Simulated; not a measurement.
**SnO: response to strain**

SnO is deformed so: equal xx and yy strain of +1 %. What stress and forces result, by LAPW, PAW and all-electron datasets made for the crystal?

Computed with an electronic-structure code (DFT LDA, scalar-relativistic, unless a step's input says otherwise).

**Experimental background.**

The phase meant is tetragonal SnO (α-PbO type, P4/nmm). In ¹¹⁹Sn Mössbauer spectra of a reference powder, the major doublet has a quadrupole splitting of 1.38 ± 0.01 mm/s, stable from 20 to 300 K, and an isomer shift relative to BaSnO₃ that rises on cooling to 2.85 ± 0.01 mm/s at 20 K [1].

Resistivity of polycrystalline powder places the insulator–metal transition near 6 GPa, or near 5 GPa in the same paper's phase diagram [5]; earlier infrared and x-ray work quoted there gives about 5 GPa at room temperature, without structural change [5]. The superconducting onset is 1.3 K at 5.8 GPa and 1.7 K at 7.9 GPa, where zero resistivity is reached at 0.8 K [5]. By the criterion of a 10% resistivity drop, Tc peaks at 1.4 K at 9.3 GPa and falls to about 0.4 K at 16.2 GPa [5].

Tauc plots give an indirect gap of 0.68 eV from photoconductance of an ALD-grown transistor channel containing minority SnO₂, and a direct gap of 2.9 eV from absorption of an ALD film [6]. The exponent printed for the direct plot is that of an indirect gap, but the result lies near the usual direct gap of about 2.7 eV.

Unintentionally doped (001) MBE films have in-plane Seebeck coefficients at room temperature of 480 ± 45 and 523 ± 7 μV/K on YSZ(001), and 616 ± 26 μV/K for a textured film on Al₂O₃(0001), at Hall hole densities of 2.5, 3.8 and 4.8 × 10¹⁸ cm⁻³ respectively [2]. This rise with hole density is the reverse of simple single-band behaviour, so the films do not form a plain doping series.

A sputtered film annealed in air shows Raman peaks at 112.1 and 211 cm⁻¹, assigned to A1g and B1g respectively [4]; the positions are as usual, but the accepted labels are the reverse.

In mixed-valence films under copper oxide, the fitted Sn²⁺ 4d5/2 and 4d3/2 levels lie at 25.6 and 26.7 eV [4]. A calculation without spin-orbit coupling gives a single 4d level, to be compared with their weighted mean, about 0.4 eV deeper than 4d5/2.

Least secure are two XPS features of a mixed SnO₂/SnO powder: an O 1s component at 530.1 eV, which overlaps strongly with that of SnO₂, and a valence-band shoulder near 2.8 eV, attributed to Sn 5s-derived states of SnO by comparison with a summed spectrum [3].

Sources

[1] "Debye Temperature Evaluation for Secondary Battery Cathode of α-SnxFe1−xOOH Nanoparticles Derived from the 57Fe- and 119Sn-Mössbauer Spectra" (2024, doi:10.3390/ijms25052488)
[2] "Plasma-assisted molecular beam epitaxy of SnO(001) films: Metastability, hole transport properties, Seebeck coefficient, and effective hole mass" (2020, arXiv:2007.13448)
[3] "Structural and electronic phase evolution of Tin dioxide" (2016, arXiv:1606.08137)
[4] "Low Temperature Processed Complementary Metal Oxide Semiconductor (CMOS) Device by Oxidation Effect from Capping Layer" (2015, doi:10.1038/srep09617)
[5] "Superconductivity in SnO: a Nonmagnetic Analog to Fe-based Superconductors?" (2010, arXiv:1009.3787)
[6] "Defect density of states of tin oxide and copper oxide p-type thin-film transistors" (2024, arXiv:2412.09533)

The runs below aren't set against these values.

**1. The starting structure**

Symmetry: P4/nmm, No. 129, tetragonal system. The conventional cell has a = 3.802 Å, b = 3.802 Å, c = 4.836 Å, α = 90.00°, β = 90.00°, γ = 90.00°. Sn (site symmetry 4mm) is surrounded by 4 O at 2.22 Å. Around O (site symmetry -4m2) lie 4 Sn at 2.22 Å.

As a file:

```cif
data_structure
_symmetry_space_group_name_H-M 'P4/nmm:1'
_symmetry_Int_Tables_number 129
_cell_length_a 3.8020
_cell_length_b 3.8020
_cell_length_c 4.8360
_cell_angle_alpha 90.000
_cell_angle_beta 90.000
_cell_angle_gamma 90.000
_cell_volume 69.91
loop_
_atom_site_label
_atom_site_type_symbol
_atom_site_symmetry_multiplicity
_atom_site_Wyckoff_symbol
_atom_site_fract_x
_atom_site_fract_y
_atom_site_fract_z
_atom_site_occupancy
Sn1 Sn 2 c 0.00000 0.50000 0.23850 1
O1 O 2 a 0.00000 0.00000 0.00000 1
```

The file gives the conventional cell by its symmetry; the runs use the cell typed in the input.

Atoms are numbered in the order of the input: Sn1, Sn2, O3, O4.

**2. The deformed structure**

Space group P4/nmm before, P4/nmm after.

**3. Full-potential LAPW**

File input.yaml:

```yaml
crystal:
  lattice:
    - [3.84002, 0.0, 0.0]
    - [0.0, 3.84002, 0.0]
    - [0.0, 0.0, 4.836]
  atoms:
    - { symbol: Sn, position: [0.0, 0.5, 0.2385] }
    - { symbol: Sn, position: [0.5, 0.0, 0.7615] }
    - { symbol: O, position: [0.0, 0.0, 0.0] }
    - { symbol: O, position: [0.5, 0.5, 0.0] }
kpoints:
  mp_grid: { grid: [6, 6, 5] }
  band_path:
    path:
      - [0.0, 0.0, 0.0]
      - [0.0, 0.5, 0.0]
      - [0.5, 0.5, 0.0]
      - [0.0, 0.0, 0.0]
      - [0.0, 0.0, 0.5]
      - [0.0, 0.5, 0.5]
      - [0.5, 0.5, 0.5]
      - [0.0, 0.0, 0.5]
      - [0.0, 0.5, 0.0]
    npoints: 5
scf:
  occupations: { method: fermi_dirac, width: 0.02 }
hamiltonian:
  xc: lda
  pseudopotentials: { kind: all_electron, lapw: { basis_error: 0.0005 } }
output:
  forces: true
  stress: true
  eigenvalues: true
```

The run is started by

```sh
$ dft run input.yaml --threads 1 --pin off --max-ram 4096MiB --backend cpu --events-out ev --progress --plain --runs-dir out
```

The log of the run, shortened:

```text
LAPW: plane waves up to 9.807 Å⁻¹, error target 5.0e-4 eV per atom; small_component_spin mean_spin; O in spheres of 0.996 Å, 8 of its electrons in bands, Dirac shells []; Sn in spheres of 1.244 Å, 32 of its electrons in bands, Dirac shells []
[...]
Pseudopotentials: kind: all_electron
Pseudopotential: Sn, LAPW, valence charge 32, Koelling and Harmon's equation, gaussian nucleus
Pseudopotential: O, LAPW, valence charge 8, Koelling and Harmon's equation, gaussian nucleus
Functional definition: SPW92
[...]
Crystal: 4 atoms, lattice volume = 71.310 Å³
Basis set: ecut = 366.46921747354264 eV, 1155 PW (Γ), exchange–correlation at level 2
Bands: 48, of which v1, the nominal top of the filled ones, is band 40 counted from 1 (39 counted from 0)
Symmetry: 16 space group operations
Space group: P4/nmm (ITA 129), of the structure as read, at distance tolerance 4.1e-5 Å
k-points: 30 of 180
[...]
SCF iter   1: F=—  HF=-339966.178872 eV  |F-HF|=—  |Δ(HF+E_count)|=         —  Δρ=8.49e-2  dr2=7.36e0  ethr=9.20e-3  ⟨swp⟩=2.0  Hψ=8435  notcnv=0
[...]
the basis was enlarged: its passes take 592.5 KiB over the memory plan, 1 of 1 planned eigensolver slots
[...]
SCF iter  10: F=-339962.538415 eV  HF=-339962.538415 eV  |F-HF|=2.73e-8  |Δ(HF+E_count)|=   6.56e-8  Δρ=4.39e-6  dr2=2.43e-8  ethr=7.55e-10  ⟨swp⟩=2.1  Hψ=4091  notcnv=0
[...]
NSCF: frozen V_eff on 41 k-points
SCF converged after 10 iterations
Free energy (F): -339962.538415 eV
[...]
E sigma→0 (E₀):  -339962.538404 eV
Entropy (-TS):   -0.000022 eV (-0.005 meV/atom)
Fermi energy:    11.544694 eV
[...]
--- Forces (eV/Å), atoms counted from 1 ---
  atom   1  Sn     0.00000000     0.00000000    -0.46825112
  atom   2  Sn     0.00000000     0.00000000     0.46825112
  atom   3  O     -0.00000000     0.00000000     0.00000000
  atom   4  O     -0.00000000     0.00000000    -0.00000000
[...]
--- Stress (GPa, compression-positive) ---
       -5.164163       0.000000       0.000000
        0.000000      -5.164163       0.000000
        0.000000       0.000000      -3.848247
  P = ⅓ Tr σ = -4.7255 GPa (-47.255 kbar)
--- Band table (eV; the first three rows and the last of 30) ---
[...]
```

Wall time 53 s (1 thread of Arm Neoverse V2, shared host); peak memory 0.51 GiB.

In short: pressure -4.73 GPa; gap 0.20 eV, indirect from Γ–X to M; largest force 0.468 eV/Å.

**4. PAW on the default files**

File input.yaml:

```yaml
crystal:
  lattice:
    - [3.84002, 0.0, 0.0]
    - [0.0, 3.84002, 0.0]
    - [0.0, 0.0, 4.836]
  atoms:
    - { symbol: Sn, position: [0.0, 0.5, 0.2385] }
    - { symbol: Sn, position: [0.5, 0.0, 0.7615] }
    - { symbol: O, position: [0.0, 0.0, 0.0] }
    - { symbol: O, position: [0.5, 0.5, 0.0] }
kpoints:
  mp_grid: { grid: [6, 6, 5] }
scf:
  occupations: { method: fermi_dirac, width: 0.02 }
hamiltonian:
  xc: lda
  pseudopotentials: { kind: paw }
output:
  forces: true
  stress: true
  eigenvalues: true
  efg: { contact_densities: true }
  write_density: true
  write_potential: true
  elf: true
  volumetric_format: npy
```

The run is started by

```sh
$ dft run input.yaml --threads 1 --pin off --max-ram 4096MiB --backend cpu --events-out ev --progress --plain --runs-dir out
```

The log of the run:

```text
Sn: output.efg is read without spin–orbit coupling, which moves field gradients at and beside such atoms by some per cent and up to a factor of two; PAW files take it under magnetization.noncollinear and magnetization.spin_orbit
Engine: dft
Pseudopotentials: kind: paw
Pseudopotential: Sn, paw, valence charge 14, recommended cutoff 420 eV (normal)
Pseudopotential: O, paw, valence charge 6, recommended cutoff 420 eV (normal)
[... 1 set-up line as earlier in the session ...]
  exchange = slater_x
  correlation = pw_c
Crystal: 4 atoms, lattice volume = 71.310 Å³
Basis set: ecut = 420 eV, 1409 PW (Γ)
Bands: 24, of which v1, the nominal top of the filled ones, is band 20 counted from 1 (19 counted from 0)
[... 2 set-up lines as earlier in the session ...]
k-points: 30 of 180
Non-local potential: Sn, projectors of the file, l = 0: 2, l = 1: 2, l = 2: 2, l = 3: 2
Non-local potential: O, projectors of the file, l = 0: 2, l = 1: 2, l = 2: 1
PAW form: soft (Blöchl's): semilocal exchange-correlation on the pseudo side does not see the compensation charge
PAW frozen core: Sn, regenerated for the run's functional, and the local potential with it (the file was generated under x = pbe(κ = 0.804, μ = 0.2195149727645171), c = pbe(β = 0.06672455060314922))
PAW frozen core: O, regenerated for the run's functional, and the local potential with it (the file was generated under x = pbe(κ = 0.804, μ = 0.2195149727645171), c = pbe(β = 0.06672455060314922))
PAW one-centre angular grid: Sn, 590 points (default); XC on 64 Gauss nodes
PAW one-centre angular grid: O, 110 points (default); XC on 64 Gauss nodes
Initial density: superposition of atomic densities (neutral atoms: chi_scale 0, normalization atom), corrected by the library's trained network
Initial wavefunctions: pseudopotential atomic-orbital guess
Functional: x = slater, c = lda
SCF iter   1: F=—  HF=-12869.794706 eV  |F-HF|=—  |Δ(HF+E_count)|=         —  Δρ=1.48e-2  dr2=1.30e-1  ethr=1.77e-3  ⟨swp⟩=6.1  Hψ=3267  notcnv=0
preconditioner: auto → Resta (q_TF=auto, 2.478 Å⁻¹)  ε∞=3.4  [insulator: Δε(μ)=0.140 eV  Ē_g=17.774 eV  σ=0.020 eV  W_gap=0.94  n_scr=18 (ndim 8)  ℏωp=27.8 eV  f_vac=0.019  D(μ)=0.06/eV (n_scr^D=0)  ε∞_Penn≈3.4]
SCF iter   2: F=—  HF=-12869.765915 eV  |F-HF|=—  |Δ(HF+E_count)|=   2.88e-2  Δρ=5.85e-3  dr2=1.89e-2  ethr=3.26e-4  ⟨swp⟩=2.1  Hψ=1321  notcnv=0
SCF iter   3: F=—  HF=-12869.761572 eV  |F-HF|=—  |Δ(HF+E_count)|=   4.34e-3  Δρ=1.98e-3  dr2=2.02e-3  ethr=4.73e-5  ⟨swp⟩=2.0  Hψ=1066  notcnv=0
SCF iter   4: F=—  HF=-12869.760902 eV  |F-HF|=—  |Δ(HF+E_count)|=   6.70e-4  Δρ=4.03e-4  dr2=1.10e-4  ethr=5.05e-6  ⟨swp⟩=3.0  Hψ=1404  notcnv=0
SCF iter   5: F=—  HF=-12869.760880 eV  |F-HF|=—  |Δ(HF+E_count)|=   2.26e-5  Δρ=6.76e-5  dr2=4.44e-6  ethr=2.75e-7  ⟨swp⟩=2.6  Hψ=1022  notcnv=0
SCF iter   6: F=—  HF=-12869.760877 eV  |F-HF|=—  |Δ(HF+E_count)|=   2.67e-6  Δρ=1.34e-5  dr2=1.93e-7  ethr=1.11e-8  ⟨swp⟩=1.3  Hψ=773  notcnv=0
SCF iter   7: F=-12869.760877 eV  HF=-12869.760877 eV  |F-HF|=7.87e-9  |Δ(HF+E_count)|=   3.44e-8  Δρ=3.32e-6  dr2=1.08e-8  ethr=2.50e-10  ⟨swp⟩=10.4  Hψ=5279  notcnv=0
SCF 1 converged in 7 iterations: F = -12869.760877 eV  dr2 = 1.08e-8
SCF converged after 7 iterations
Free energy (F): -12869.760877 eV
Harris-Foulkes:  -12869.760877 eV  (|F-HF|=7.87e-9)
Internal energy: -12869.760855 eV  (E = F + TS)
E sigma→0 (E₀):  -12869.760866 eV
Entropy (-TS):   -0.000022 eV (-0.006 meV/atom)
Fermi energy:    9.280165 eV
--- Per-component energies (eV) ---
  E_band       = -204.520638
  E_kinetic    = 722.342703
  E_local      = -2695.196781  (includes V_loc(G=0)·N_el)
  E_nonlocal   = 44.416201
  E_hartree    = 1444.869570
  E_xc         = -902.599467
  E_vxc        = -383.089318  (∫ρ·V_xc dr)
  E_paw        = -8283.418250  (= ΣΔE_a)
  E_vpaw       = -782.741170  (= ΣTr[D̂ρ^β])
  E_aug_tail   = 0.004877  (compensation charges beyond the density's cutoff)
  E_ewald      = -3201.223347
  E_core_change = 1.043639  (= ΣΔE_core)
  E_smearing   = -0.000022  (= −TS)
  E_closure    = 0.000000  (closes the sum)
  Σ components = -12869.760877   (vs F -12869.760877, Δ=0.00e0)
--- Forces (eV/Å), atoms counted from 1 ---
  atom   1  Sn     0.00000000     0.00000000    -0.46736625
  atom   2  Sn     0.00000000     0.00000000     0.46736625
  atom   3  O      0.00000000     0.00000000    -0.00000000
  atom   4  O      0.00000000     0.00000000     0.00000000
  max |Σ_I F_I| component: 1.11e-16 eV/Å
--- Stress (GPa, compression-positive) ---
       -5.144704       0.000000       0.000000
        0.000000      -5.144704       0.000000
        0.000000       0.000000      -3.845121
  P = ⅓ Tr σ = -4.7115 GPa (-47.115 kbar)
--- PAW observables at the nuclei: V_zz in 10²¹ V/m², potentials from the cell's mean, atoms counted from 1 ---
  atom   1  Sn V_zz =   -16.307441   η = 0.0000   by run symmetry: allowed
            electrostatic potential = -8172.436175 V   contact ρ = 1231501.953960 e/Å³
  atom   2  Sn V_zz =   -16.307441   η = 0.0000   by run symmetry: allowed
            electrostatic potential = -8172.436175 V   contact ρ = 1231501.953960 e/Å³
  atom   3  O  V_zz =    -0.054607   η = 0.0000   by run symmetry: allowed
            electrostatic potential = -624.898379 V   contact ρ = 2127.067101 e/Å³
  atom   4  O  V_zz =    -0.054607   η = 0.0000   by run symmetry: allowed
            electrostatic potential = -624.898379 V   contact ρ = 2127.067101 e/Å³
--- Band table (eV; the first three rows and the last of 30) ---
  k-point 0: bands = ["-12.4791", "-12.0904", "-12.0904", "-12.0868", "-12.0463", "-12.0366", "-11.9906", "-11.9832", "-11.9674", "-11.9674", "-10.4471", "-7.8284", "1.7320", "2.6598", "3.1689", "3.1689", "5.9586", "6.2297", "6.2297", "9.1756", "11.2861", "13.5747", "13.8916", "13.8916"]
  k-point 1: bands = ["-12.4733", "-12.0925", "-12.0818", "-12.0818", "-12.0418", "-12.0313", "-11.9951", "-11.9879", "-11.9771", "-11.9771", "-10.4335", "-7.8286", "0.9067", "3.2097", "3.2097", "3.8714", "5.9339", "6.2235", "6.2235", "8.8565", "10.8940", "12.9823", "12.9823", "13.5494"]
  k-point 2: bands = ["-12.4636", "-12.1022", "-12.0628", "-12.0628", "-12.0317", "-12.0178", "-12.0052", "-12.0003", "-11.9978", "-11.9978", "-10.4112", "-7.8291", "0.2792", "3.2774", "3.2774", "5.5630", "5.8933", "6.2136", "6.2136", "7.6854", "10.7667", "12.2586", "12.2586", "12.9595"]
  k-point 29: bands = ["-12.3912", "-12.3912", "-12.0549", "-12.0549", "-12.0287", "-12.0287", "-11.9953", "-11.9953", "-11.9635", "-11.9635", "-8.7267", "-8.7267", "0.3884", "0.3884", "3.8854", "3.8854", "6.6539", "6.6539", "6.8927", "6.8927", "11.2725", "11.2725", "13.7204", "13.7204"]
```

Wall time 4.8 s (1 thread of Arm Neoverse V2, shared host); peak memory 0.38 GiB.

Read from it: pressure -4.71 GPa; gap on the k mesh 0.22 eV; largest force 0.467 eV/Å; Vzz Sn1 -16.31 (η = 0.00), O3 -0.05 (η = 0.00) (10²¹ V/m²).

Density in a lattice plane of the grid's cell (edges 3.84 and 4.84 Å, at 0.000 of the third edge), which holds Sn and O.

Ten even steps from '0' (0.02 e/Å³) to '9' (15.81 e/Å³):
```
33210000000000000123
21100000011100000011
00000001234321000000
00000002478742000000
00000002489842000000
00000001356531000000
00000000122210000000
00000000000000000000
00000000000000000000
00000000000000000000
00000000000000000000
00000000000000000000
00000000000000000000
00000000000000000000
00000000000000000000
00000000000000000000
00000000000000000000
21100000000000000011
33210000000000000123
44210000000000000124
```
Columns run along the first of these edges and rows up along the second, over one cell in 20 and 20 even steps from the bottom left corner. Atoms in the plane (fractional): Sn at (0.50, 0.76), O at (0.00, 0.00).

ELF in the same plane.

Ten even steps from ' ' (0.00) to '@' (0.83):
```
**##@@@@%%++::::::------::::::++%%@@@@##
@@@@@@@@**--::::::::::::::::::--**@@@@@@
@@@@%%**--::::::..      ..::::::--**%%@@
****++--::::--..          ..--::::--++**
--::::::::----..          ..----::::::::
......::--====::          ::====--::....
    ..--====++==::......::==++====--..  
    ..--++++++++++======++++++++++--..  
    ..--++********++++++********++--..  
      ..--++##################++--..    
      ....--++##%%%%@@%%%%##++--....    
          ..::--++**##**++--::..        
              ....::::::....            
....                                  ..
--::::....                      ....::::
****++==::..                  ..::==++**
@@@@%%##++--..              ..--++##%%@@
@@@@@@@@##++::..          ..::++##@@@@@@
**##@@@@%%**--..............--**%%@@@@##
::++%%@@@@**--..............--**@@@@%%++
```
Columns run along the first of these edges and rows up along the second, over one cell in 20 and 20 even steps from the bottom left corner. Atoms in the plane (fractional): Sn at (0.50, 0.76), O at (0.00, 0.00).

Both are smooth fields of the valence electrons: close to the nuclei they are not physical.

Maxima of ELF outside the ion cores: 0.83 in the shell around O, 0.6 Å from O; 0.76 beside Sn, off the lines to its neighbours, 1.6 Å from Sn.

(Continued in part 2 of 2.)
